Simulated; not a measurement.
# F in [He] 2s2 2p5: an all-electron calculation

What are the levels of neutral fluorine, how large are its shells, and how does its energy divide?

Method: non-relativistic Kohn-Sham, exchange-only B88, spin-polarised, spherical densities, point nucleus; open shells are filled with parallel spins first. Code: a radial shooting solver on a logarithmic mesh, Libxc functionals.

**What was measured.**

From NIST: ionisation energy of F 17.4228 eV.

The results are compared with them further down.

### Step 1. Starting point

```
element       : fluorine (Z = 9)
charge        : 0
electrons     : 9
configuration : [He] 2s2 2p5
```

Outer shells as boxes (Hund's rule):

F
```
[He] core
2s [↑↓]
2p [↑↓][↑↓][↑ ]
```

In the logs a row gives level, spin channel, occupation and eigenvalue; Etot, Ekin, Encl (electron-nucleus), Eh (Hartree) and Exc are energies, all in hartree; err is the last residual, it the number of iterations.

### Step 2. Self-consistent calculation

Input:

```text
Z 9
configuration [He] 2s2 2p5 3s0 3p0 3d0
relativity non-relativistic
functional b88,
spin polarised
nucleus point
```

On the command line:

```sh
$ python run_ks.py task.json out
```

All runs below come from this command, one after another.

The log of the run:

```text
1s      1   1.0000         -24.35848814
2s      1   1.0000          -1.08961363
2p      1   3.0000          -0.40598234
3s      1   0.0000          -0.00779767
3p      1   0.0000           0.00054030
3d      1   0.0000           0.00127082
1s      2   1.0000         -24.32948963
2s      2   1.0000          -1.01796881
2p      2   2.0000          -0.33744259
3s      2   0.0000          -0.00734321
3p      2   0.0000           0.00051443
3d      2   0.0000           0.00125755
Etot -99.4326384658519
Ekin 99.43263846166417
Encl -238.45093904262174
Eh 49.56249073948939
Exc -9.976828624383714
err 1.7836707308775822e-09
it 14
```

It took 0.12 s on 1 thread of Arm Neoverse N1, shared host; peak memory 0.24 GiB.

Residual by iteration: 1.1e+00, 7.2e-01, 1.2e-01, 7.3e-02, 5.5e-02, 4.3e-04, 1.7e-03, 3.8e-04, 2.3e-05, 7.8e-06, 2.2e-06, 1.9e-08, 1.8e-09, 1.8e-09.

### Step 3. Shells

Sizes of the orbitals, from the radial functions (bohr):

```csv
level,occupation,energy (eV),<r>,outermost maximum (interpolated),90 % within,nodes
1s up,1,-662.83,0.1766,0.115,0.316,0
1s down,1,-662.04,0.1764,0.115,0.316,0
2s up,1,-29.650,1.001,0.762,1.61,1
2s down,1,-27.700,1.015,0.767,1.64,1
2p up,3,-11.047,1.091,0.699,1.93,0
2p down,2,-9.182,1.139,0.710,2.03,0
```

Radial density 4πr²ρ:

| r (bohr) | 4πr²ρ (e/bohr) |
| --- | --- |
| 0.00694 | 0.2408 |
| 0.00949 | 0.4293 |
| 0.0131 | 0.7632 |
| 0.0180 | 1.324 |
| 0.0248 | 2.223 |
| 0.0341 | 3.564 |
| 0.0466 | 5.319 |
| 0.0642 | 7.375 |
| 0.0884 | 9.119 |
| 0.122 | 9.677 |
| 0.168 | 8.454 |
| 0.229 | 6.104 |
| 0.315 | 4.313 |
| 0.434 | 4.518 |
| 0.598 | 5.826 |
| 0.824 | 6.019 |
| 1.13 | 4.438 |
| 1.55 | 2.253 |
| 2.13 | 0.7823 |
| 2.94 | 0.1802 |
| 4.05 | 0.02524 |

Electron localisation function: r (bohr), ELF and a bar.

```
  0.00559  1.00 ##############################
  0.00770  1.00 ##############################
   0.0106  1.00 ##############################
   0.0145  1.00 ##############################
   0.0200  1.00 ##############################
   0.0275  1.00 ##############################
   0.0379  1.00 ##############################
   0.0521  1.00 ##############################
   0.0712  1.00 ##############################
   0.0981  1.00 ##############################
    0.135  0.99 ##############################
    0.186  0.89 ###########################
    0.256  0.35 ##########
    0.353  0.14 ####
    0.482  0.40 ############
    0.664  0.78 #######################
    0.914  0.85 ##########################
     1.26  0.82 ########################
     1.73  0.64 ###################
     2.37  0.29 #########
     3.26  0.06 ##
     4.49  0.01
```

Slater integrals of the outer shells (eV):

| integral | shells | value |
| --- | --- | --- |
| F0 | 2p, 2p | 23.443 |
| F2 | 2p, 2p | 10.286 |
| F0 | 2p, 2s | 24.033 |
| G1 | 2p, 2s | 14.432 |
| F0 | 2p, 1s | 34.512 |
| G1 | 2p, 1s | 3.656 |
| F0 | 2s, 2s | 24.814 |
| F0 | 2s, 1s | 35.477 |
| G0 | 2s, 1s | 2.564 |
| F0 | 1s, 1s | 145.17 |

X-ray form factor f at sin θ/λ (1/Å): 0.05: 8.80, 0.15: 7.50, 0.25: 5.80, 0.4: 3.75, 0.6: 2.33, 1: 1.49, 1.5: 1.12.

### Step 4. Results

| quantity | value |
| --- | --- |
| total energy | -99.43264 hartree |
| exchange-correlation share of it | 10.03 % |
| −T/E | 1.0000 |
| highest occupied level | 2p down, -9.182 eV |
| most extended occupied level | 2p down, <r> = 1.14 bohr |
| radius at density 0.001 e/bohr³ | 3.15 bohr |
| maxima of the radial density | 2 |
| ionisation energy, NIST | 17.423 (exp.) eV |

**Reading.** The radial density shows 2 maxima for 2 occupied principal shells. The ratio −T/E is 1.0000; for a non-relativistic Coulomb system it is 1 up to the kinetic part of correlation. The top level binds by 9.182 eV, 53 % of the NIST ionisation energy of 17.423 eV; the potential of a semilocal functional falls off too fast, so its top eigenvalue is too shallow. Open shells are spherical and high-spin; term and fine-structure splittings are not resolved.
